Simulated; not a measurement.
# CH6SSi2: Born-Oppenheimer dynamics

What does CH6SSi2 do in its first 30 fs at constant energy, with the temperature set to 700 K?

Program: an electronic-structure code, Gaussian basis. Level of theory: BLYP/def2-SVP with D3(BJ) dispersion. These are calculated values, not measurements.

## (1) The geometry

The structure was relaxed beforehand with PBE0-D4 in a triple-zeta def2 set.

SMILES `S[SiH]1C[SiH2]1`, 10 atoms, charge 0, spin multiplicity 1.

Atoms are counted from 1 here; the program's logs count them from 0.

Bond lengths: S1–Si2 2.126 Å, S1–H5 1.346 Å, Si2–C3 1.892 Å, Si2–Si4 2.244 Å, Si2–H6 1.482 Å, C3–Si4 1.901 Å, C3–H7 1.089 Å, C3–H8 1.088 Å, Si4–H9 1.481 Å, Si4–H10 1.482 Å. Angles: Si2–S1–H5 95.6°, S1–Si2–C3 117.4°, S1–Si2–Si4 118.3°, S1–Si2–H6 114.5°, C3–Si2–Si4 53.9°, C3–Si2–H6 115.5°, Si4–Si2–H6 123.1°, Si2–C3–Si4 72.5°, Si2–C3–H7 116.9°, Si2–C3–H8 117.2°, Si4–C3–H7 117.1°, Si4–C3–H8 116.7°, H7–C3–H8 111.6°, Si2–Si4–C3 53.5°, Si2–Si4–H9 121.3°, Si2–Si4–H10 122.0°, C3–Si4–H9 116.3°, C3–Si4–H10 116.4° and more.

## (2) Dynamics

Input file in.yaml:

```yaml
crystal:
  periodic: [false, false, false]
  atoms:
    - {symbol: S, position_ang: [-2.557114, 0.101135, -0.322953]}
    - {symbol: Si, position_ang: [-0.628630, 0.573129, 0.436897]}
    - {symbol: C, position_ang: [0.860763, 0.175663, -0.659772]}
    - {symbol: Si, position_ang: [0.831267, -1.101948, 0.747638]}
    - {symbol: H, position_ang: [-2.629576, 1.153760, -1.158300]}
    - {symbol: H, position_ang: [-0.555095, 1.857181, 1.173751]}
    - {symbol: H, position_ang: [1.678645, 0.894212, -0.659320]}
    - {symbol: H, position_ang: [0.656059, -0.196680, -1.661222]}
    - {symbol: H, position_ang: [0.499912, -2.493401, 0.365072]}
    - {symbol: H, position_ang: [1.926970, -1.014054, 1.741408]}
basis:
  gaussian: {orbitals: def2-SVP}
hamiltonian: {xc: {name: BLYP}, dispersion: d3bj}
md: {timestep: 1 fs, n_steps: 30, ensemble: nve, temperature: 700, initial_velocities: maxwell_boltzmann, seed: 167}
```

Launch:

```bash
$ dft run in.yaml --threads 2 --pin off --events-out ev --progress --plain --max-ram 4352MiB
```

Output:

```text
Functional definition: BLYP
  name "BLYP"
  cite "Becke, Phys. Rev. A 38, 3098 (1988) doi:10.1103/PhysRevA.38.3098"
  cite "Lee, Yang & Parr, Phys. Rev. B 37, 785 (1988) doi:10.1103/PhysRevB.37.785"
  parameter beta = 0.0042
  parameter a = 0.04918
  parameter b = 0.132
  parameter c = 0.2533
  parameter d = 0.349
  exchange = b88_x(beta = beta)
  correlation = lyp_c(a = a, b = b, c = c, d = d)
1103 factors; their error is unknown
mean field evaluation 1: about -27704.9244 eV, gradient 6.1e1 eV
mean field evaluation 2: about -27679.3003 eV, gradient 9.8e1 eV
mean field evaluation 4: about -27714.3649 eV, gradient 7.5e0 eV
mean field evaluation 8: about -27714.5405 eV, gradient 1.9e-1 eV
mean field evaluation 16: about -27714.4508 eV, gradient 2.0e-4 eV
mean field -27714.45078994 eV, -1018.4872810008 hartree, gradient 5.9e-5 eV, S^2 0.000000; 0 other end points of the search recorded, 0 dependent functions left out
the calculation of the forces begins
reference -27714.45113828 eV, -1018.4872938022 hartree; 28, 28 occupied and 70, 70 virtual orbitals, 1103 factors
md step     0: t =     0.00 fs  T =   700.0 K  F+E_penalty+E_count = -27715.04887185 eV  E_kin = 0.723856 eV  conserved = -27714.32501585 eV  (27 SCF iters)
these checks for a lower state are left out or cut short: starts, cluster_reference, orbital_swaps, neighbouring_geometries, increment
1103 factors; their error is unknown
mean field -27714.36984894 eV, -1018.4843064739 hartree, gradient 7.8e-6 eV, S^2 0.000000; 0 other end points of the search recorded, 0 dependent functions left out
the calculation of the forces begins
reference -27714.37019686 eV, -1018.4843192599 hartree; 28, 28 occupied and 70, 70 virtual orbitals, 1103 factors
md step     1: t =     1.00 fs  T =   630.4 K  F+E_penalty+E_count = -27714.96835954 eV  E_kin = 0.651896 eV  conserved = -27714.31646326 eV  (30 SCF iters, 3 dispersion substeps)
these checks for a lower state are left out or cut short: starts, cluster_reference, orbital_swaps, neighbouring_geometries, increment
1103 factors; their error is unknown
mean field evaluation 32: about -27714.2366 eV, gradient 8.3e-6 eV
mean field -27714.23655849 eV, -1018.4794081404 hartree, gradient 8.3e-6 eV, S^2 0.000000; 0 other end points of the search recorded, 0 dependent functions left out
the calculation of the forces begins
reference -27714.23690588 eV, -1018.4794209066 hartree; 28, 28 occupied and 70, 70 virtual orbitals, 1103 factors
md step     2: t =     2.00 fs  T =   509.7 K  F+E_penalty+E_count = -27714.83521605 eV  E_kin = 0.527083 eV  conserved = -27714.30813278 eV  (30 SCF iters, 3 dispersion substeps)
[... from here on, the SCF cycles and remarks between the steps are left out ...]
md step     3: t =     3.00 fs  T =   447.0 K  F+E_penalty+E_count = -27714.77035685 eV  E_kin = 0.462201 eV  conserved = -27714.30815580 eV  (31 SCF iters, 3 dispersion substeps)
md step     4: t =     4.00 fs  T =   454.0 K  F+E_penalty+E_count = -27714.78124192 eV  E_kin = 0.469461 eV  conserved = -27714.31178060 eV  (30 SCF iters, 3 dispersion substeps)
md step     5: t =     5.00 fs  T =   484.2 K  F+E_penalty+E_count = -27714.81518506 eV  E_kin = 0.500723 eV  conserved = -27714.31446201 eV  (30 SCF iters, 3 dispersion substeps)
md step     6: t =     6.00 fs  T =   493.2 K  F+E_penalty+E_count = -27714.82652579 eV  E_kin = 0.509982 eV  conserved = -27714.31654361 eV  (30 SCF iters, 3 dispersion substeps)
md step     7: t =     7.00 fs  T =   451.4 K  F+E_penalty+E_count = -27714.78351002 eV  E_kin = 0.466741 eV  conserved = -27714.31676883 eV  (30 SCF iters, 3 dispersion substeps)
md step     8: t =     8.00 fs  T =   370.4 K  F+E_penalty+E_count = -27714.69357156 eV  E_kin = 0.383000 eV  conserved = -27714.31057177 eV  (29 SCF iters, 3 dispersion substeps)
md step     9: t =     9.00 fs  T =   333.6 K  F+E_penalty+E_count = -27714.65061558 eV  E_kin = 0.344937 eV  conserved = -27714.30567877 eV  (29 SCF iters, 3 dispersion substeps)
md step    10: t =    10.00 fs  T =   388.2 K  F+E_penalty+E_count = -27714.71547748 eV  E_kin = 0.401423 eV  conserved = -27714.31405476 eV  (29 SCF iters, 3 dispersion substeps)
md step    11: t =    11.00 fs  T =   443.5 K  F+E_penalty+E_count = -27714.77852518 eV  E_kin = 0.458624 eV  conserved = -27714.31990088 eV  (29 SCF iters, 3 dispersion substeps)
md step    12: t =    12.00 fs  T =   424.7 K  F+E_penalty+E_count = -27714.75484619 eV  E_kin = 0.439181 eV  conserved = -27714.31566503 eV  (30 SCF iters, 3 dispersion substeps)
md step    13: t =    13.00 fs  T =   369.4 K  F+E_penalty+E_count = -27714.69434016 eV  E_kin = 0.381959 eV  conserved = -27714.31238132 eV  (31 SCF iters, 3 dispersion substeps)
md step    14: t =    14.00 fs  T =   324.4 K  F+E_penalty+E_count = -27714.64748730 eV  E_kin = 0.335499 eV  conserved = -27714.31198845 eV  (31 SCF iters, 3 dispersion substeps)
md step    15: t =    15.00 fs  T =   305.5 K  F+E_penalty+E_count = -27714.62639309 eV  E_kin = 0.315941 eV  conserved = -27714.31045203 eV  (30 SCF iters, 3 dispersion substeps)
md step    16: t =    16.00 fs  T =   327.2 K  F+E_penalty+E_count = -27714.64928498 eV  E_kin = 0.338390 eV  conserved = -27714.31089520 eV  (31 SCF iters, 3 dispersion substeps)
md step    17: t =    17.00 fs  T =   377.2 K  F+E_penalty+E_count = -27714.70533851 eV  E_kin = 0.390060 eV  conserved = -27714.31527884 eV  (30 SCF iters, 3 dispersion substeps)
md step    18: t =    18.00 fs  T =   400.9 K  F+E_penalty+E_count = -27714.73287939 eV  E_kin = 0.414536 eV  conserved = -27714.31834314 eV  (29 SCF iters, 3 dispersion substeps)
md step    19: t =    19.00 fs  T =   371.6 K  F+E_penalty+E_count = -27714.69756000 eV  E_kin = 0.384220 eV  conserved = -27714.31333961 eV  (30 SCF iters, 3 dispersion substeps)
md step    20: t =    20.00 fs  T =   354.7 K  F+E_penalty+E_count = -27714.67516356 eV  E_kin = 0.366772 eV  conserved = -27714.30839202 eV  (30 SCF iters, 3 dispersion substeps)
md step    21: t =    21.00 fs  T =   398.5 K  F+E_penalty+E_count = -27714.72787644 eV  E_kin = 0.412066 eV  conserved = -27714.31581008 eV  (29 SCF iters, 3 dispersion substeps)
md step    22: t =    22.00 fs  T =   430.2 K  F+E_penalty+E_count = -27714.76319136 eV  E_kin = 0.444811 eV  conserved = -27714.31838071 eV  (30 SCF iters, 3 dispersion substeps)
md step    23: t =    23.00 fs  T =   415.1 K  F+E_penalty+E_count = -27714.74165658 eV  E_kin = 0.429208 eV  conserved = -27714.31244847 eV  (30 SCF iters, 3 dispersion substeps)
md step    24: t =    24.00 fs  T =   406.3 K  F+E_penalty+E_count = -27714.73279005 eV  E_kin = 0.420185 eV  conserved = -27714.31260537 eV  (30 SCF iters, 3 dispersion substeps)
md step    25: t =    25.00 fs  T =   407.8 K  F+E_penalty+E_count = -27714.73721889 eV  E_kin = 0.421704 eV  conserved = -27714.31551454 eV  (31 SCF iters, 3 dispersion substeps)
md step    26: t =    26.00 fs  T =   386.6 K  F+E_penalty+E_count = -27714.71427771 eV  E_kin = 0.399779 eV  conserved = -27714.31449903 eV  (30 SCF iters, 3 dispersion substeps)
md step    27: t =    27.00 fs  T =   351.1 K  F+E_penalty+E_count = -27714.67480390 eV  E_kin = 0.363111 eV  conserved = -27714.31169284 eV  (31 SCF iters, 3 dispersion substeps)
md step    28: t =    28.00 fs  T =   335.5 K  F+E_penalty+E_count = -27714.65828147 eV  E_kin = 0.346975 eV  conserved = -27714.31130599 eV  (30 SCF iters, 3 dispersion substeps)
md step    29: t =    29.00 fs  T =   344.9 K  F+E_penalty+E_count = -27714.67101498 eV  E_kin = 0.356656 eV  conserved = -27714.31435941 eV  (31 SCF iters, 3 dispersion substeps)
these checks for a lower state are left out or cut short: starts, cluster_reference, orbital_swaps, neighbouring_geometries, increment
1103 factors; their error is unknown
mean field -27714.07832881 eV, -1018.4735933068 hartree, gradient 7.9e-6 eV, S^2 0.000000; 0 other end points of the search recorded, 0 dependent functions left out
the calculation of the forces begins
reference -27714.07867289 eV, -1018.4736059513 hartree; 28, 28 occupied and 70, 70 virtual orbitals, 1103 factors
1103 factors; their error is unknown
mean field evaluation 256: about -27714.1698 eV, gradient 2.1e-1 eV
mean field -27714.07832881 eV, -1018.4735933068 hartree, gradient 8.2e-6 eV, S^2 0.000000; 1 other end points of the search recorded, 0 dependent functions left out
the calculation of the forces begins
reference -27714.07867289 eV, -1018.4736059513 hartree; 28, 28 occupied and 70, 70 virtual orbitals, 1103 factors
md step    30: t =    30.00 fs  T =   350.1 K  F+E_penalty+E_count = -27714.67678671 eV  E_kin = 0.362050 eV  conserved = -27714.31473718 eV  (30 SCF iters, 3 dispersion substeps)
Total energy: -27714.67713078 eV, -1018.4955988733 hartree
Atom 0 at    -2.524448     0.068075    -0.396523 Å, force     0.119009    -0.487624     1.595670 eV/Å
Atom 1 at    -0.592720     0.672914     0.574506 Å, force    -0.826486    -1.039863    -0.525156 eV/Å
Atom 2 at     0.687395     0.144049    -0.744213 Å, force     2.616194     1.871861     1.281100 eV/Å
Atom 3 at     0.835662    -1.132660     0.741455 Å, force    -0.255357     0.639663    -0.131928 eV/Å
Atom 4 at    -2.355478     0.900333    -1.404345 Å, force     0.171246     0.802280    -0.988094 eV/Å
Atom 5 at    -0.548838     1.884234     1.469822 Å, force     0.074924     0.043286    -0.380303 eV/Å
Atom 6 at     1.548503     0.863355    -1.059168 Å, force    -0.810578    -0.972833     0.860682 eV/Å
Atom 7 at     0.402085    -0.297256    -1.654970 Å, force    -1.194215    -0.806806    -1.592925 eV/Å
Atom 8 at     0.396980    -2.527006     0.528772 Å, force    -0.176221    -0.229480    -0.222879 eV/Å
Atom 9 at     2.037504    -1.118987     1.605579 Å, force     0.281485     0.179517     0.103833 eV/Å
Dipole moment:     0.243264     0.182800    -0.117227 e Å
```

Run time: 40 s. Hardware: 2 threads of AMD EPYC 7B13, shared host.

## (3) Frames and traces

One row in 2; energies are counted from the first frame:

```tsv
time (fs)	T (K)	potential (meV)	conserved (meV)	C3–H8 (Å)
0.0	700	0.0	0.00	1.088
2.0	510	213.7	16.88	1.188
4.0	454	267.6	13.23	1.212
6.0	493	222.3	8.47	1.144
8.0	370	355.3	14.44	1.047
10.0	388	333.4	10.96	1.047
12.0	425	294.0	9.35	1.143
14.0	324	401.4	13.03	1.210
16.0	327	399.6	14.12	1.185
18.0	401	316.0	6.67	1.088
20.0	355	373.7	16.62	1.023
22.0	430	285.7	6.63	1.084
24.0	406	316.1	12.41	1.179
26.0	387	334.6	10.52	1.205
28.0	336	390.6	13.71	1.144
30.0	350	372.1	10.28	1.051
```

Positions (Å) and forces (eV/Å) at 30.0 fs:

```xyz
10

S    -2.524    0.068   -0.397    0.119   -0.488    1.596
Si   -0.593    0.673    0.575   -0.826   -1.040   -0.525
C     0.687    0.144   -0.744    2.616    1.872    1.281
Si    0.836   -1.133    0.741   -0.255    0.640   -0.132
H    -2.355    0.900   -1.404    0.171    0.802   -0.988
H    -0.549    1.884    1.470    0.075    0.043   -0.380
H     1.549    0.863   -1.059   -0.811   -0.973    0.861
H     0.402   -0.297   -1.655   -1.194   -0.807   -1.593
H     0.397   -2.527    0.529   -0.176   -0.229   -0.223
H     2.038   -1.119    1.606    0.281    0.180    0.104
```

## (4) What came out

| quantity | value |
| --- | --- |
| length | 30 steps of 1.0 fs |
| temperature, first and last frame | 700, 350 K |
| temperature, second half | mean 373 K, from 306 to 430 K |
| swing of the potential | 422 meV |
| largest change of the conserved energy | 19.34 meV |
| range of C3–H8 | 1.023 to 1.212 Å |

From 700 K at the start the temperature swings between 306 and 700 K: with 10 atoms it has no steady value yet; starting near a minimum, about half of the kinetic energy flows into the potential. The conserved energy moves by 19.34 meV, 4.6 % of the potential's swing. C3–H8 swings most, by 0.19 Å; no bond breaks. A run of 30 fs gives no averages.
